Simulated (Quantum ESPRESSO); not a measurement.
Set up this calculation in Quantum ESPRESSO 7.5, as the native input.

| Quantity | Value |
| --- | --- |
| Task | single point |
| Functional | PBE |
| Potentials or basis | SSSP 1.3 efficiency PBE |
| Cutoff | 816 eV |
| Density cutoff | 5987 eV |
| k mesh | 11 × 11 × 11 |
| Occupations | fermi-dirac, width 0.05 eV |
| Spin | no spin polarisation |
| Mixing beta | 0.5 |
| Most SCF iterations | 120 |
| SCF threshold | 4e-10 Ry |

CuPd:

```
Pd Cu
1.0
     1.35458    0.78207    4.21895
    -1.35458    0.78207    4.21895
     0.00000   -1.56413    4.21895
Pd Cu
1 1
Direct
  0.48155 0.52129 0.49373
  0.01085 0.99249 0.99344
```

The cell comes from a database or a generator and needn't be the stable form of this composition.

The cell isn't the ideal one: atoms moved at random, drawn with an rms of 0.05 Å.

These files were run (other wordings do the same):

pw.in

```
&CONTROL
  calculation = 'scf'
  prefix = 'pwscf'
  outdir = './tmp'
  pseudo_dir = './pseudo'
  tprnfor = .true.
  tstress = .true.
  disk_io = 'nowf'
/
&SYSTEM
  ibrav = 0
  nat = 2
  ntyp = 2
  ecutwfc = 60
  ecutrho = 440
  nbnd = 22
  occupations = 'smearing'
  smearing = 'fd'
  degauss = 0.00367493
/
&ELECTRONS
  conv_thr = 4d-10
  electron_maxstep = 120
  mixing_beta = 0.5
/
ATOMIC_SPECIES
Pd   106.4200 Pd_ONCV_PBE-1.0.oncvpsp.upf
Cu    63.5460 Cu.paw.z_11.ld1.psl.v1.0.0-low.upf
CELL_PARAMETERS angstrom
   1.3545766024    0.7820651660    4.2189548006
  -1.3545766024    0.7820651660    4.2189548006
   0.0000000000   -1.5641303321    4.2189548006
ATOMIC_POSITIONS crystal
Pd     0.4815490000    0.5212890000    0.4937250000
Cu     0.0108450000   -0.0075120000   -0.0065550000
K_POINTS automatic
11 11 11 0 0 0
```

Potentials or basis: SSSP 1.3 efficiency PBE.

Command:

```sh
$ OMP_NUM_THREADS=1 pw.x -in pw.in > pw.out
```

Results of the run:

```yaml
Pressure: 4.9 GPa
Largest_force: 0.161 eV/Å
Band_gap_on_the_k_mesh: none (metal or under the smearing width)
```

It took 15 min on 1 thread of Arm Neoverse V1, with other jobs on the host, peak memory 0.45 GiB.
